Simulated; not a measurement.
**GaBH+ (triplet): correlated methods under varied settings**

Aim: run GaBH+ (triplet) at one geometry under a spread of methods and options, and see what each costs and gives.

Computed with an electronic-structure code, Gaussian basis. Level: the settings change from run to run.

17 further runs of the same task are left out: 5 that didn't finish, 12 set aside as unsound or not needed. Runs told in other sessions of the task aren't counted.

### Step 1. The geometry

The geometry is a PBE0/def2-TZVP stationary point (not a proven minimum) of the parent state, kept for this charge and spin. No spin-orbit coupling is included. The filled d shell of Ga may be among the frozen orbitals whatever the setting's name suggests.

3 atoms, charge 1, spin multiplicity 3.

Atoms are counted from 1 here; the program's logs count them from 0.

Bond lengths: B1–Ga2 1.902 Å, Ga2–H3 1.543 Å. Angles: B1–Ga2–H3 180.0°.

### Step 2. HF (UHF)/6-31G

The input, in.yaml:

```yaml
crystal:
  periodic: [false, false, false]
  atoms:
    - {symbol: B, position_ang: [0.000000, 0.000000, 1.782800]}
    - {symbol: Ga, position_ang: [0.000000, 0.000000, -0.119700]}
    - {symbol: H, position_ang: [0.000000, 0.000000, -1.663100]}
basis:
  gaussian: {orbitals: 6-31G, point_charges: [{charge: 1.00, position_ang: [4.717, 0.917, 0.645]}]}
total_charge: 1
magnetization: {spin_polarized: true, initial_magnetization: 2}
hamiltonian: {xc: hf}
output: {forces: true, orbitals: {seedname: orbitals}}
```

Started as:

```sh
dft run in.yaml --threads 1 --pin off --events-out ev --progress --plain --max-ram 2393MiB
```

Output:

```text
Functional definition: HF
  name "HF"
  cite "Fock, Z. Phys. 61, 126 (1930) doi:10.1007/BF01340294"
  parent pbe
  exchange = exact_x
  correlation = 0
410 factors; integrals over basis functions are off by at most 5.7e-4 eV
mean field evaluation 1: about -52997.2931 eV, gradient 6.6e0 eV
mean field evaluation 2: about -52997.3187 eV, gradient 6.7e0 eV
mean field evaluation 4: about -52998.5512 eV, gradient 1.4e0 eV
mean field evaluation 8: about -52998.6373 eV, gradient 2.0e-1 eV
mean field evaluation 16: about -52998.6389 eV, gradient 1.5e-5 eV
mean field evaluation 32: about -52998.5154 eV, gradient 4.9e-1 eV
mean field evaluation 64: about -52996.0990 eV, gradient 1.1e1 eV
mean field evaluation 96: about -52998.6338 eV, gradient 8.1e-1 eV
mean field evaluation 128: about -52998.6389 eV, gradient 1.9e-4 eV
mean field -52998.63886082 eV, -1947.6640543675 hartree, gradient 2.8e-6 eV, S^2 2.001376; 4 other end points of the search recorded, 0 dependent functions left out
the calculation of the forces begins
reference -52998.63886082 eV, -1947.6640543675 hartree; 19, 17 occupied and 21, 23 virtual orbitals, 410 factors
Total energy: -52998.63886082 eV, -1947.6640543675 hartree
Atom 0 at     0.000000     0.000000     1.782800 Å, force     0.004108     0.000799     2.610937 eV/Å
Atom 1 at     0.000000     0.000000    -0.119700 Å, force    -0.595533    -0.115775    -2.930051 eV/Å
Atom 2 at     0.000000     0.000000    -1.663100 Å, force     0.053794     0.010458     0.247900 eV/Å
Dipole moment:    -0.119087    -0.023151     0.100204 e Å
```

It took 1.3 s on 1 thread of AMD EPYC 7B13, shared host.

From the report: ⟨S²⟩ of the determinant 2.001 (pure triplet: 2.00).

### Step 3. CASSCF(4,3)/6-31G

The input, in.yaml:

```yaml
crystal:
  periodic: [false, false, false]
  atoms:
    - {symbol: B, position_ang: [0.000000, 0.000000, 1.782800]}
    - {symbol: Ga, position_ang: [0.000000, 0.000000, -0.119700]}
    - {symbol: H, position_ang: [0.000000, 0.000000, -1.663100]}
basis:
  gaussian: {orbitals: 6-31G}
total_charge: 1
magnetization: {spin_polarized: false, initial_magnetization: 2}
correlation: {active_space: {window: {electrons: 4, orbitals: 3}}}
```

Launched as before.

Output:

```text
Functional definition: HF
  name "HF"
  cite "Fock, Z. Phys. 61, 126 (1930) doi:10.1007/BF01340294"
  parent pbe
  exchange = exact_x
  correlation = 0
410 factors; integrals over basis functions are off by at most 5.7e-4 eV
mean field evaluation 1: about -53000.0335 eV, gradient 7.3e0 eV
mean field evaluation 2: about -53000.0569 eV, gradient 7.4e0 eV
mean field evaluation 4: about -53001.4739 eV, gradient 1.6e0 eV
mean field evaluation 8: about -53001.5137 eV, gradient 3.0e-1 eV
mean field evaluation 16: about -53001.5156 eV, gradient 1.8e-6 eV
mean field evaluation 32: about -52999.7950 eV, gradient 6.0e0 eV
mean field evaluation 64: about -52999.7594 eV, gradient 1.2e0 eV
mean field -53001.51559547 eV, -1947.7697724160 hartree, gradient 1.8e-6 eV, S^2 2.000000; 7 other end points of the search recorded, 0 dependent functions left out
reference -53001.51559547 eV, -1947.7697724160 hartree; 19, 17 occupied and 21, 23 virtual orbitals, 410 factors
state -53001.51559632 eV, -1947.7697724470 hartree
Total energy: -53001.51559632 eV, -1947.7697724470 hartree
```

It took 4.2 s on 1 thread of AMD EPYC 7B13, shared host.

From the report: 9 determinants; active occupations 2.00, 1.00, 1.00. With so small a space the active step adds no correlation: the energy is the mean field's.

### Step 4. MRCISD+Q(4,4)/6-31G

Changes to in.yaml since step 3:

```diff
@@ -10,2 +10,2 @@
 magnetization: {spin_polarized: false, initial_magnetization: 2}
-correlation: {active_space: {window: {electrons: 4, orbitals: 3}}}
+correlation: {method: fic_mrcisd_q, electrons: outside_noble_gas, active_space: {window: {electrons: 4, orbitals: 4}}}
```

The command is unchanged.

Output, cut to the lines that bear on the results:

```text
Functional definition: HF
  name "HF"
  cite "Fock, Z. Phys. 61, 126 (1930) doi:10.1007/BF01340294"
  parent pbe
[...]
410 factors; integrals over basis functions are off by at most 5.7e-4 eV
[...]
mean field -53001.51559547 eV, -1947.7697724160 hartree, gradient 2.6e-6 eV, S^2 2.000000; 7 other end points of the search recorded, 0 dependent functions left out
reference -53001.51559547 eV, -1947.7697724160 hartree; 19, 17 occupied and 21, 23 virtual orbitals, 410 factors
state -53001.96108620 eV, -1947.7861438981 hartree
contracted CI cycle   1: correlation 0.00000000 eV, 0.0000000000 hartree, residual 6.73e0 eV
contracted CI cycle   2: correlation -1.17004140 eV, -0.0429982283 hartree, residual 1.57e0 eV
contracted CI cycle   3: correlation -1.23768181 eV, -0.0454839675 hartree, residual 6.07e-1 eV
contracted CI cycle   4: correlation -1.24763965 eV, -0.0458499113 hartree, residual 2.61e-1 eV
[...]
contracted CI cycle   5: correlation -1.48461981 eV, -0.0545587716 hartree, residual 8.55e-2 eV
contracted CI cycle   6: correlation -1.48479600 eV, -0.0545652464 hartree, residual 2.47e-2 eV
contracted CI cycle   7: correlation -1.48481060 eV, -0.0545657830 hartree, residual 8.19e-3 eV
contracted CI cycle   8: correlation -1.48481227 eV, -0.0545658445 hartree, residual 3.59e-3 eV
contracted CI cycle   9: correlation -1.48481257 eV, -0.0545658554 hartree, residual 1.19e-3 eV
state -53001.72213951 eV, -1947.7773627696 hartree; corrected -53003.28606515 eV, -1947.8348359767 hartree
state -53001.72213951 eV, -1947.7773627696 hartree; corrected -53003.28606515 eV, -1947.8348359767 hartree
the orbitals are reached from a further start. From the first start the search ends at -53001.96102085 eV, -1947.7861414967 hartree
WARN: the results are in doubt because another end's mean lies 0.239 eV lower, and its corrected mean 0.013 eV higher
Total energy: -53003.28606515 eV, -1947.8348359767 hartree
In doubt: another end's mean lies 0.239 eV lower, and its corrected mean 0.013 eV higher
```

Run time: 4 s. Hardware: 1 thread of AMD EPYC 7B13, shared host.

From the report: 8 determinants; active occupations 1.98, 1.00, 0.99, 0.02. Mind the lines of doubt at the end of the log.

### Step 5. CCSD(T) on UHF/6-31G*

The input, in.yaml:

```yaml
crystal:
  periodic: [false, false, false]
  atoms:
    - {symbol: B, position_ang: [0.000000, 0.000000, 1.782800]}
    - {symbol: Ga, position_ang: [0.000000, 0.000000, -0.119700]}
    - {symbol: H, position_ang: [0.000000, 0.000000, -1.663100]}
basis:
  gaussian: {orbitals: "6-31G*"}
total_charge: 1
magnetization: {spin_polarized: true, initial_magnetization: 2}
correlation: {method: ccsd_t, electrons: outside_noble_gas}
```

Same command.

Output, cut to the lines that bear on the results:

```text
Functional definition: HF
  name "HF"
  cite "Fock, Z. Phys. 61, 126 (1930) doi:10.1007/BF01340294"
  parent pbe
[...]
482 factors; integrals over basis functions are off by at most 7.0e-4 eV
[...]
mean field -53002.94356213 eV, -1947.8222492229 hartree, gradient 2.2e-6 eV, S^2 2.003025; 6 other end points of the search recorded, 0 dependent functions left out
determinant -53002.94356213 eV, -1947.8222492229 hartree, with singles and doubles -53005.31185059 eV, -1947.9092822184 hartree
determinant -53001.27142168 eV, -1947.7607991948 hartree, with singles and doubles -53003.79153476 eV, -1947.8534116420 hartree
15 core orbitals not correlated: weight in the atoms' cores, before any rotation towards them, 0.996 or more for the frozen orbitals, at most 0.002 for the correlated occupied ones
reference -53002.94356213 eV, -1947.8222492229 hartree; 4, 2 occupied and 33, 35 virtual orbitals, 482 factors
second order -1.75508094 eV of doubles, -0.00000000 eV of singles
cycle   1  -2.36144086 eV  change   -9.1e-2 eV  update   2.0e-2
[...]
cycle  10  -2.38548458 eV  change   -1.5e-6 eV  update   4.9e-6
perturbative correction -0.06606054 eV, -0.0024276801 hartree
Total energy: -53005.39510725 eV, -1947.9123418444 hartree
```

Run time: 2.4 s. Hardware: 1 thread of AMD EPYC 7B13, shared host.

From the report: ⟨S²⟩ of the determinant 2.003 (pure triplet: 2.00); correlation -2.4515 eV; T1 0.027; largest double amplitude 0.06.

### Step 6. NEVPT2(4,5)/STO-3G

The input, in.yaml:

```yaml
crystal:
  periodic: [false, false, false]
  atoms:
    - {symbol: B, position_ang: [0.000000, 0.000000, 1.782800]}
    - {symbol: Ga, position_ang: [0.000000, 0.000000, -0.119700]}
    - {symbol: H, position_ang: [0.000000, 0.000000, -1.663100]}
basis:
  gaussian: {orbitals: STO-3G}
total_charge: 1
magnetization: {spin_polarized: false, initial_magnetization: 2}
correlation: {method: sc_nevpt2, electrons: outside_noble_gas, active_space: {window: {electrons: 4, orbitals: 5}, states: [{multiplicity: 3, weights: [0.5, 1, 1, 1]}], root: 1}}
accuracy: high
```

Launched as before.

Output, cut to the lines that bear on the results:

```text
Functional definition: HF
  name "HF"
  cite "Fock, Z. Phys. 61, 126 (1930) doi:10.1007/BF01340294"
  parent pbe
[...]
327 factors; integrals over basis functions are off by at most 1.8e-8 eV
[...]
mean field -52395.40177903 eV, -1925.4955005005 hartree, gradient 2.3e-8 eV, S^2 2.000000; 30 other end points of the search recorded, 0 dependent functions left out
reference -52395.40177903 eV, -1925.4955005005 hartree; 19, 17 occupied and 5, 7 virtual orbitals, 327 factors
state -52396.91891696 eV, -1925.5512542910 hartree
state -52396.34525488 eV, -1925.5301725984 hartree
state -52395.75583833 eV, -1925.5085119399 hartree
state -52395.67027650 eV, -1925.5053676005 hartree
state -52396.91891696 eV, -1925.5512542910 hartree; corrected -52398.26328862 eV, -1925.6006590381 hartree
state -52396.34525488 eV, -1925.5301725984 hartree; corrected -52397.34942264 eV, -1925.5670750830 hartree
[...]
state -52396.28041115 eV, -1925.5277896351 hartree
state -52395.91703607 eV, -1925.5144358475 hartree
state -52394.96055116 eV, -1925.4792856754 hartree
state -52396.66651306 eV, -1925.5419786189 hartree; corrected -52397.88126075 eV, -1925.5866197731 hartree
state -52396.28041115 eV, -1925.5277896351 hartree; corrected -52397.29553097 eV, -1925.5650946008 hartree
state -52395.91703607 eV, -1925.5144358475 hartree; corrected -52397.01669504 eV, -1925.5548475692 hartree
state -52394.96055116 eV, -1925.4792856754 hartree; corrected -52396.24039183 eV, -1925.5263189525 hartree
state -52396.91891696 eV, -1925.5512542910 hartree; corrected -52398.26328862 eV, -1925.6006590381 hartree
state -52396.34525488 eV, -1925.5301725984 hartree; corrected -52397.34942264 eV, -1925.5670750830 hartree
state -52395.75583833 eV, -1925.5085119399 hartree; corrected -52397.08446818 eV, -1925.5573381863 hartree
state -52395.67027650 eV, -1925.5053676005 hartree; corrected -52397.05690861 eV, -1925.5563253907 hartree
Total energy: -52397.34942264 eV, -1925.5670750830 hartree
```

Wall time 6 s (1 thread of AMD EPYC 7B13, shared host).

From the report: 24 determinants; active occupations (of the averaged states) 1.22, 1.00, 0.99, 0.75, 0.05.

### Step 7. CASSCF(6,8)/cc-pVDZ

The input, in.yaml:

```yaml
crystal:
  periodic: [false, false, false]
  atoms:
    - {symbol: B, position_ang: [0.000000, 0.000000, 1.782800]}
    - {symbol: Ga, position_ang: [0.000000, 0.000000, -0.119700]}
    - {symbol: H, position_ang: [0.000000, 0.000000, -1.663100]}
basis:
  gaussian: {orbitals: cc-pVDZ, fitting: {mean_field: def2-universal-jkfit}}
total_charge: 1
magnetization: {spin_polarized: false, initial_magnetization: 2}
correlation: {active_space: {window: {electrons: 6, orbitals: 8}, states: [{multiplicity: 3, weights: [1, 1, 0.5, 1]}]}}
accuracy: high
scf: {lower_state_search: off}
```

The command is unchanged.

Output, cut to the lines that bear on the results:

```text
Functional definition: HF
  name "HF"
  cite "Fock, Z. Phys. 61, 126 (1930) doi:10.1007/BF01340294"
  parent pbe
[...]
359 factors; integrals over basis functions are off by at most 3.4e-1 eV
[...]
mean field -53009.76724127 eV, -1948.0730148061 hartree, gradient 5.4e-8 eV, S^2 2.000000; 0 other end points of the search recorded, 0 dependent functions left out
reference -53009.76724127 eV, -1948.0730148061 hartree; 19, 17 occupied and 27, 29 virtual orbitals, 359 factors
state -53010.92955619 eV, -1948.1157290912 hartree
state -53010.72430099 eV, -1948.1081861017 hartree
state -53009.11277335 eV, -1948.0489635533 hartree
state -53006.40518224 eV, -1947.9494614156 hartree
Total energy: -53009.31869317 eV, -1948.0565309672 hartree
Checks for a lower state left out: stability, starts, cluster_reference, orbital_swaps, neighbouring_geometries, increment
```

It took 4.6 s on 1 thread of AMD EPYC 7B13, shared host.

From the report: 3,136 determinants; active occupations (of the averaged states) 1.97, 1.90, 0.89, 0.47, 0.44, 0.27, 0.05, 0.01.

### Step 8. MRCISD+Q(4,5)/6-31G

The input, in.yaml:

```yaml
crystal:
  periodic: [false, false, false]
  atoms:
    - {symbol: B, position_ang: [0.000000, 0.000000, 1.782800]}
    - {symbol: Ga, position_ang: [0.000000, 0.000000, -0.119700]}
    - {symbol: H, position_ang: [0.000000, 0.000000, -1.663100]}
basis:
  gaussian: {orbitals: 6-31G}
total_charge: 1
magnetization: {spin_polarized: false, initial_magnetization: 2}
correlation: {method: fic_mrcisd_q, electrons: outside_noble_gas, active_space: {window: {electrons: 4, orbitals: 5}}}
scf: {lower_state_search: off}
```

The command is unchanged.

Output, cut to the lines that bear on the results:

```text
Functional definition: HF
  name "HF"
  cite "Fock, Z. Phys. 61, 126 (1930) doi:10.1007/BF01340294"
  parent pbe
[...]
410 factors; integrals over basis functions are off by at most 5.7e-4 eV
[...]
mean field -53001.51559547 eV, -1947.7697724160 hartree, gradient 1.8e-6 eV, S^2 2.000000; 0 other end points of the search recorded, 0 dependent functions left out
reference -53001.51559547 eV, -1947.7697724160 hartree; 19, 17 occupied and 21, 23 virtual orbitals, 410 factors
state -53002.08057822 eV, -1947.7905351491 hartree
contracted CI cycle   1: correlation 0.00000000 eV, 0.0000000000 hartree, residual 6.67e0 eV
contracted CI cycle   2: correlation -1.04116761 eV, -0.0382622039 hartree, residual 1.88e0 eV
contracted CI cycle   3: correlation -1.13526945 eV, -0.0417203827 hartree, residual 7.34e-1 eV
contracted CI cycle   4: correlation -1.14790601 eV, -0.0421847678 hartree, residual 2.66e-1 eV
contracted CI cycle   5: correlation -1.14967945 eV, -0.0422499406 hartree, residual 1.29e-1 eV
contracted CI cycle   6: correlation -1.15011242 eV, -0.0422658520 hartree, residual 6.02e-2 eV
contracted CI cycle   7: correlation -1.15022067 eV, -0.0422698301 hartree, residual 2.57e-2 eV
contracted CI cycle   8: correlation -1.15023827 eV, -0.0422704766 hartree, residual 1.02e-2 eV
contracted CI cycle   9: correlation -1.15024111 eV, -0.0422705811 hartree, residual 4.36e-3 eV
contracted CI cycle  10: correlation -1.15024165 eV, -0.0422706011 hartree, residual 1.94e-3 eV
contracted CI cycle  11: correlation -1.15024175 eV, -0.0422706048 hartree, residual 7.48e-4 eV
state -53002.08057822 eV, -1947.7905351491 hartree; corrected -53003.27812484 eV, -1947.8345441756 hartree
Total energy: -53003.27812484 eV, -1947.8345441756 hartree
Checks for a lower state left out: stability, starts, cluster_reference, orbital_swaps, neighbouring_geometries, increment
```

Wall time 4.1 s (1 thread of AMD EPYC 7B13, shared host).

From the report: 48 determinants; active occupations 1.97, 1.00, 0.99, 0.02, 0.02.

### Step 9. CASSCF(2,4)/6-31G

Changes to in.yaml since step 8:

```diff
@@ -10,3 +10,3 @@
 magnetization: {spin_polarized: false, initial_magnetization: 2}
-correlation: {method: fic_mrcisd_q, electrons: outside_noble_gas, active_space: {window: {electrons: 4, orbitals: 5}}}
+correlation: {active_space: {window: {electrons: 2, orbitals: 4}}}
 scf: {lower_state_search: off}
```

Same command.

Output, cut to the lines that bear on the results:

```text
Functional definition: HF
  name "HF"
  cite "Fock, Z. Phys. 61, 126 (1930) doi:10.1007/BF01340294"
  parent pbe
[...]
410 factors; integrals over basis functions are off by at most 5.7e-4 eV
[...]
mean field -53001.51559547 eV, -1947.7697724160 hartree, gradient 1.8e-6 eV, S^2 2.000000; 0 other end points of the search recorded, 0 dependent functions left out
reference -53001.51559547 eV, -1947.7697724160 hartree; 19, 17 occupied and 21, 23 virtual orbitals, 410 factors
state -53001.61460230 eV, -1947.7734108500 hartree
Total energy: -53001.61460230 eV, -1947.7734108500 hartree
Checks for a lower state left out: stability, starts, cluster_reference, orbital_swaps, neighbouring_geometries, increment
```

Wall time 0.97 s (1 thread of AMD EPYC 7B13, shared host).

From the report: 16 determinants; active occupations 1.00, 1.00, 0.00, 0.00.

### Step 10. MRCISD+Q(6,7)/6-31G

Changes to in.yaml since step 9:

```diff
@@ -10,3 +10,3 @@
 magnetization: {spin_polarized: false, initial_magnetization: 2}
-correlation: {active_space: {window: {electrons: 2, orbitals: 4}}}
-scf: {lower_state_search: off}
+correlation: {method: fic_mrcisd_q, electrons: outside_noble_gas, active_space: {window: {electrons: 6, orbitals: 7}}}
+accuracy: high
```

Launched as before.

Output, cut to the lines that bear on the results:

```text
Functional definition: HF
  name "HF"
  cite "Fock, Z. Phys. 61, 126 (1930) doi:10.1007/BF01340294"
  parent pbe
[...]
692 factors; integrals over basis functions are off by at most 4.2e-9 eV
[...]
mean field -53001.51585137 eV, -1947.7697818201 hartree, gradient 3.7e-8 eV, S^2 2.000000; 6 other end points of the search recorded, 0 dependent functions left out
reference -53001.51585137 eV, -1947.7697818201 hartree; 19, 17 occupied and 21, 23 virtual orbitals, 692 factors
state -53002.59309542 eV, -1947.8093698088 hartree
contracted CI cycle   1: correlation 0.00000000 eV, 0.0000000000 hartree, residual 5.08e0 eV
contracted CI cycle   2: correlation -0.60134123 eV, -0.0220988826 hartree, residual 1.50e0 eV
contracted CI cycle   3: correlation -0.66120295 eV, -0.0242987601 hartree, residual 5.91e-1 eV
[...]
contracted CI cycle   6: correlation -0.67222435 eV, -0.0247037893 hartree, residual 4.90e-2 eV
contracted CI cycle   7: correlation -0.67229069 eV, -0.0247062270 hartree, residual 2.10e-2 eV
contracted CI cycle   8: correlation -0.67230102 eV, -0.0247066069 hartree, residual 7.87e-3 eV
contracted CI cycle   9: correlation -0.67230260 eV, -0.0247066650 hartree, residual 3.63e-3 eV
contracted CI cycle  10: correlation -0.67230293 eV, -0.0247066770 hartree, residual 1.56e-3 eV
contracted CI cycle  11: correlation -0.67230298 eV, -0.0247066790 hartree, residual 5.21e-4 eV
contracted CI cycle  12: correlation -0.67230299 eV, -0.0247066792 hartree, residual 1.62e-4 eV
contracted CI cycle  13: correlation -0.67230299 eV, -0.0247066792 hartree, residual 5.52e-5 eV
contracted CI cycle  14: correlation -0.67230299 eV, -0.0247066792 hartree, residual 1.93e-5 eV
state -53002.59309542 eV, -1947.8093698088 hartree; corrected -53003.28196083 eV, -1947.8346851457 hartree
Total energy: -53003.28196083 eV, -1947.8346851457 hartree
```

It took 16 s on 1 thread of AMD EPYC 7B13, shared host.

From the report: 600 determinants; active occupations 1.98, 1.96, 1.00, 0.99, 0.04, 0.02, 0.01.

### Step 11. The runs in one table

Where basis and cores are those of an earlier FCI/6-31G run (-53003.2897 eV), and the records show the same count of frozen orbitals and kind of state, the miss against it is given; a blank cell means that this couldn't be shown. † marks a result that the program doubts.

```
                                            level         correlated  functions  energy (eV)  from FCI (meV)    time
           HF (UHF)/6-31G (beside a point charge)                            40  -52998.6389                   1.3 s
                                CASSCF(4,3)/6-31G                            40  -53001.5156          1774.1   4.2 s
                            MRCISD+Q(4,4)/6-31G †  outside noble gas         40  -53003.2861             3.6     4 s
                            CCSD(T) on UHF/6-31G*  outside noble gas         52  -53005.3951                   2.4 s
NEVPT2(4,5)/STO-3G (excited root 1 of an average)  outside noble gas         24  -52397.3494                     6 s
     CASSCF(6,8)/cc-pVDZ (mean of several states)                            46  -53009.3187                   4.6 s
                              MRCISD+Q(4,5)/6-31G  outside noble gas         40  -53003.2781            11.6   4.1 s
                                CASSCF(2,4)/6-31G                            40  -53001.6146          1675.1  0.97 s
                              MRCISD+Q(6,7)/6-31G  outside noble gas         40  -53003.2820             7.7    16 s
```

### Step 12. What came out

| quantity | value |
| --- | --- |
| runs | 9 |
| quickest | CASSCF(2,4)/6-31G, 0.97 s |
| slowest | MRCISD+Q(6,7)/6-31G, 16 s |

What this shows: Total energies in different bases, with other cores or another treatment of relativity can't be set against each other. «valence» and «outside noble gas» are the program's key words; the logs give how many orbitals each freezes, and for Ga to Kr the 3d shell needn't follow the word's plain sense. MRCISD+Q(6,7)/6-31G took 16 times as long as CASSCF(2,4)/6-31G; the jobs differ in more than the method. Among the correlated runs with a miss given, it spans +4 to +12 meV. Hartree-Fock, CASSCF and CASCI lack dynamic correlation by design.
